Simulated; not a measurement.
# SiO2: stress in a strained cell, part 2 of 2

Aim: deform SiO2 (equal xx and yy strain of +1 %) and compute stress, forces and field gradients with LAPW, PAW and all-electron datasets made for the crystal.

DFT PBEsol; a database cell (COD). «Crystal datasets» are all-electron PAW datasets made for this crystal.

**5. All-electron PAW on datasets made for the crystal**

input.yaml

```yaml
crystal:
  lattice:
    - [-2.3977905, 2.3977905, 3.744]
    - [2.3977905, -2.3977905, 3.744]
    - [2.3977905, 2.3977905, -3.744]
  atoms:
    - { symbol: Si, position: [0.0, 0.0, 0.0] }
    - { symbol: Si, position: [0.75, 0.25, 0.5] }
    - { symbol: O, position: [0.99838, 0.625, 0.87338] }
    - { symbol: O, position: [0.375, 0.24838, 0.37338] }
    - { symbol: O, position: [0.75162, 0.125, 0.12662] }
    - { symbol: O, position: [0.875, 0.00162, 0.62662] }
kpoints:
  mp_grid: { grid: [7, 7, 7] }
scf:
  occupations: { method: fermi_dirac, width: 0.03 }
hamiltonian:
  xc: pbesol
  pseudopotentials: { kind: all_electron, datasets: crystal }
output:
  forces: true
  stress: true
  eigenvalues: true
  efg: { contact_densities: true }
```

The run is started by

```sh
> dft run input.yaml --threads 2 --pin off --max-ram 8192MiB --backend cpu --events-out ev --progress --plain --runs-dir out
```

Log:

```text
hamiltonian.pseudopotentials.datasets: crystal makes datasets for this crystal and solves the spheres of its atoms anew in each pass: cutoff 540.0 eV, the density's 2700.0 eV; for an error of 0.50 meV an atom under PBE, 3.0 meV for the cell; an energy difference from a run of another recipe may be off by several times the error for the cell, under r2SCAN by more, where some 0.1 meV an atom stays at smaller errors; O in spheres of 0.857 Å, 6 of its electrons in bands; Si in spheres of 0.767 Å, 4 of its electrons in bands, 8 on its site; only band paths and densities of states list, in semicore columns, the levels of the semicore shells that are solved separately: 2s of Si, 2p of Si
Engine: dft
Pseudopotentials: kind: all_electron
Pseudopotential: Si, paw, valence charge 12, recommended cutoff 540 eV (normal), Koelling and Harmon's equation, gaussian nucleus
Pseudopotential: O, paw, valence charge 6, recommended cutoff 540 eV (normal), Koelling and Harmon's equation, gaussian nucleus
Functional definition: PBEsol
  exchange = pbesol_x
  correlation = pbesol_c
Crystal: 6 atoms, lattice volume = 86.103 Å³
Basis set: ecut = 540 eV, 2455 PW (Γ), exchange–correlation on 90×90×90 points (8 copies of the dense FFT grid, shifted against one another)
Bands: 22, of which v1, the nominal top of the filled ones, is band 16 counted from 1 (15 counted from 0)
Symmetry: 8 space group operations
Space group: I-42d (ITA 122), of the structure as read, at distance tolerance 4.4e-5 Å
k-points: 40 of 343 (time reversal used)
Non-local potential: Si, projectors of the file, l = 0: 1, l = 1: 1
Non-local potential: O, projectors of the file, l = 0: 1, l = 1: 2
PAW form: soft (Blöchl's): semilocal exchange-correlation on the pseudo side does not see the compensation charge
PAW one-centre angular grid: Si, 110 points (default); XC on its mesh's 1807 points in the sphere
PAW one-centre angular grid: O, 110 points (default); XC on its mesh's 1893 points in the sphere
Initial density: superposition of atomic densities (neutral atoms: chi_scale 0, normalization atom)
Initial wavefunctions: pseudopotential atomic-orbital guess
Functional: x = pbesol(κ = 0.804, μ = 0.12345679012345678), c = pbesol(β = 0.046)
iter 1 solved again at ethr=6.01e-2 eV; its pass at ethr=1.00e-1 eV (dr2=1.92e1 eV) is discarded
SCF iter   1: F=—  HF=-23935.229521 eV  |F-HF|=—  |Δ(HF+E_count)|=         —  Δρ=1.57e-1  dr2=1.86e1  ethr=6.01e-2  ⟨swp⟩=2.0  Hψ=5134  notcnv=0
preconditioner: auto → none  [insulator: Δε(μ)=7.611 eV  Ē_g=17.971 eV  σ=0.030 eV  W_gap=1.00  n_scr=14 (ndim 8)  ℏωp=22.6 eV  f_vac=0.098  D(μ)=0.00/eV (n_scr^D=0)  ε∞_Penn≈2.6]
SCF iter   2: F=—  HF=-23930.601289 eV  |F-HF|=—  |Δ(HF+E_count)|=    4.63e0  Δρ=7.83e-2  dr2=2.36e0  ethr=5.82e-2  ⟨swp⟩=3.9  Hψ=2615  notcnv=0
iter 3 solved again at ethr=5.29e-4 eV; its pass at ethr=7.39e-3 eV (dr2=1.69e-1 eV) is discarded
SCF iter   3: F=—  HF=-23929.944019 eV  |F-HF|=—  |Δ(HF+E_count)|=   6.57e-1  Δρ=2.00e-2  dr2=1.67e-1  ethr=5.29e-4  ⟨swp⟩=3.0  Hψ=4199  notcnv=0  defer=12
SCF iter   4: F=—  HF=-23929.954203 eV  |F-HF|=—  |Δ(HF+E_count)|=   1.02e-2  Δρ=1.80e-3  dr2=2.55e-3  ethr=5.21e-4  ⟨swp⟩=2.4  Hψ=1777  notcnv=0  defer=11
SCF iter   5: F=—  HF=-23929.955716 eV  |F-HF|=—  |Δ(HF+E_count)|=   1.51e-3  Δρ=4.72e-4  dr2=1.38e-4  ethr=7.96e-6  ⟨swp⟩=4.2  Hψ=2527  notcnv=0  defer=18
SCF iter   6: F=—  HF=-23929.955701 eV  |F-HF|=—  |Δ(HF+E_count)|=   1.46e-5  Δρ=1.64e-4  dr2=8.15e-6  ethr=4.31e-7  ⟨swp⟩=3.2  Hψ=2013  notcnv=0  defer=8
SCF iter   7: F=—  HF=-23929.955707 eV  |F-HF|=—  |Δ(HF+E_count)|=   5.62e-6  Δρ=2.03e-5  dr2=2.52e-7  ethr=2.55e-8  ⟨swp⟩=3.1  Hψ=2096  notcnv=0  defer=4
SCF iter   8: F=-23929.955707 eV  HF=-23929.955707 eV  |F-HF|=3.05e-8  |Δ(HF+E_count)|=   1.78e-7  Δρ=8.11e-6  dr2=4.03e-8  ethr=7.89e-10  ⟨swp⟩=3.1  Hψ=2145  notcnv=0  defer=4
SCF 1 converged in 8 iterations: F = -23929.955702 eV  dr2 = 4.03e-8
  Residual-converged pass: ⟨swp⟩=4.0  Hψ=2289  notcnv=0  max |occ|·‖R‖ = 6.6e-6 eV (tolerance 6.7e-6 eV)  dr2=4.47e-8  dr2_onsite=2.18e-8  max |Δocc| = 0.0e0
SCF converged after 8 iterations
Free energy (F): -23929.955702 eV
Harris-Foulkes:  -23929.955702 eV  (|F-HF|=3.05e-8)
Internal energy: -23929.955702 eV  (E = F + TS)
E sigma→0 (E₀):  -23929.955702 eV
Past the cutoff: the bands carry plane waves up to 1.75 times it, of which those up to 1.5 times it add -0.000106 eV an atom, each by itself; the spheres take 0.000137 eV an atom off the energy for waves past 1.75 times it
By the cutoff:   a pressure is off by up to 0.006 GPa (1.2 times the spheres' own share and the shells' term, over an atom's volume, and 0.004 GPa: a bound that held against runs at twice the plane waves)
Past the cutoffs: a stress includes 0.0038 GPa for waves and charges beyond them, in addition to the slope of what the spheres take
In the spheres:  the bands' charges fall short by 1.2e-7 e at most (sound up to 1e-3), those of shells solved beside the bands by 1.8e-7 e (sound up to 5e-4)
Fermi energy:    4.506573 eV
--- Per-component energies (eV) ---
  The terms above E_closure are by the made datasets' own strengths, without shells solved beside the bands.
--- Forces (eV/Å), atoms counted from 1 ---
  atom   1  Si     0.00000000    -0.00000000    -0.00000000
  atom   2  Si     0.00000000     0.00000000    -0.00000000
  atom   3  O      0.00000000    -0.27141844    -0.00000000
  atom   4  O     -0.27141844     0.00000000     0.00000000
  atom   5  O      0.00000000     0.27141844     0.00000000
  atom   6  O      0.27141844     0.00000000    -0.00000000
  max |Σ_I F_I| component: 5.55e-17 eV/Å
--- Stress (GPa, compression-positive) ---
       -1.691594       0.000000       0.000000
        0.000000      -1.691594       0.000000
        0.000000       0.000000      -3.236775
  P = ⅓ Tr σ = -2.2067 GPa (-22.067 kbar)
  It holds what live shells' own plane waves past their cutoff add
--- PAW observables at the nuclei: V_zz in 10²¹ V/m², potentials from the cell's mean, atoms counted from 1 ---
  atom   1  Si V_zz =    -0.490019   η = 0.0000   by run symmetry: allowed
            electrostatic potential = -1352.280387 V   contact ρ = 12761.228159 e/Å³
  atom   2  Si V_zz =    -0.490019   η = 0.0000   by run symmetry: allowed
            electrostatic potential = -1352.280387 V   contact ρ = 12761.228159 e/Å³
  atom   3  O  V_zz =    +8.776931   η = 0.3172   by run symmetry: allowed
            electrostatic potential = -616.656593 V   contact ρ = 2140.986467 e/Å³
  atom   4  O  V_zz =    +8.776931   η = 0.3172   by run symmetry: allowed
            electrostatic potential = -616.656593 V   contact ρ = 2140.986467 e/Å³
  atom   5  O  V_zz =    +8.776931   η = 0.3172   by run symmetry: allowed
            electrostatic potential = -616.656593 V   contact ρ = 2140.986467 e/Å³
  atom   6  O  V_zz =    +8.776931   η = 0.3172   by run symmetry: allowed
            electrostatic potential = -616.656593 V   contact ρ = 2140.986467 e/Å³
--- Band table (eV; the first three rows and the last of 40) ---
  k-point 0: bands = ["-17.3802", "-15.2812", "-15.2812", "-15.2717", "-7.2135", "-3.6937", "-3.6937", "-3.3945", "-0.9103", "-0.4050", "0.2060", "0.2060", "0.2526", "0.4862", "1.5285", "1.5285", "7.3949", "10.0581", "12.6334", "12.6334"]
  k-point 1: bands = ["-17.2929", "-15.4130", "-15.2923", "-15.2811", "-7.0254", "-3.8996", "-3.5946", "-3.2690", "-0.9850", "-0.3271", "-0.1007", "0.1611", "0.2171", "0.6389", "1.4931", "1.4936", "7.8647", "10.3595", "11.8900", "12.4444"]
  k-point 2: bands = ["-17.0422", "-15.7553", "-15.3165", "-15.3073", "-6.5136", "-4.3671", "-3.3425", "-3.0858", "-1.1415", "-0.5685", "-0.2140", "-0.1059", "0.3356", "0.8426", "1.4021", "1.4146", "8.9979", "11.0658", "11.3462", "11.9328"]
  k-point 39: bands = ["-16.5087", "-16.4146", "-15.3241", "-15.3124", "-5.3076", "-5.0909", "-3.1435", "-3.0732", "-0.9953", "-0.7261", "-0.4958", "-0.0655", "0.0391", "0.2131", "1.3558", "1.4133", "10.4396", "10.5616", "10.9060", "11.1089"]
```

It took 23 s on 2 threads of Arm Neoverse V1, shared host; peak memory 0.96 GiB.

This run gives: pressure -2.21 GPa; gap on the k mesh 5.87 eV (an odd mesh misses the zone boundary); largest force 0.271 eV/Å; Vzz Si1 -0.49 (η = 0.00), O3 8.78 (η = 0.32) (10²¹ V/m²).

**6. Side by side**

Stress (GPa, compression positive):

| method | xx | yy | zz | yz | xz | xy |
| --- | --- | --- | --- | --- | --- | --- |
| LAPW | -1.69 | -1.69 | -3.24 | 0.00 | 0.00 | 0.00 |
| PAW | -1.63 | -1.63 | -3.16 | 0.00 | 0.00 | 0.00 |
| crystal datasets | -1.69 | -1.69 | -3.24 | 0.00 | 0.00 | 0.00 |

Forces (eV/Å):

| atom | LAPW x | LAPW y | LAPW z | PAW x | PAW y | PAW z | crystal datasets x | crystal datasets y | crystal datasets z |
| --- | --- | --- | --- | --- | --- | --- | --- | --- | --- |
| Si1 | 0.000 | 0.000 | 0.000 | 0.000 | 0.000 | 0.000 | 0.000 | 0.000 | 0.000 |
| Si2 | 0.000 | 0.000 | 0.000 | 0.000 | 0.000 | 0.000 | 0.000 | 0.000 | 0.000 |
| O3 | 0.000 | -0.272 | 0.000 | 0.000 | -0.267 | 0.000 | 0.000 | -0.271 | 0.000 |
| O4 | -0.272 | 0.000 | 0.000 | -0.267 | 0.000 | 0.000 | -0.271 | 0.000 | 0.000 |
| O5 | 0.000 | 0.272 | 0.000 | 0.000 | 0.267 | 0.000 | 0.000 | 0.271 | 0.000 |
| O6 | 0.272 | 0.000 | 0.000 | 0.267 | 0.000 | 0.000 | 0.271 | 0.000 | 0.000 |

```
          method  pressure (GPa)  gap on the k mesh (eV)  largest force (eV/Å)  Vzz Si1 (10²¹ V/m²)  Vzz O3 (10²¹ V/m²)  SCF cycles, all passes
            LAPW           -2.21                    5.87                 0.272                    –                   –                       8
             PAW           -2.14                    5.86                 0.267                -0.48                9.04                       6
crystal datasets           -2.21                    5.87                 0.271                -0.49                8.78                       8
```

**7. What came out**

The summary covers parts 1 to 2.

| quantity | value |
| --- | --- |
| pressure | LAPW -2.21, PAW -2.14, crystal datasets -2.21 GPa |
| largest shear or deviatoric stress (LAPW) | 1.03 GPa |

**Reading.** The largest part of the stress beyond the pressure is 1.03 GPa in size, in the zz component; the atoms are carried along and not relaxed. No run of the undeformed cell stands beside it, so the pressure holds what the given cell had before the change. PAW: stress within 0.07 GPa of LAPW, forces within 5 meV/Å. Crystal datasets: stress within 0.01 GPa of LAPW, forces within 1 meV/Å.
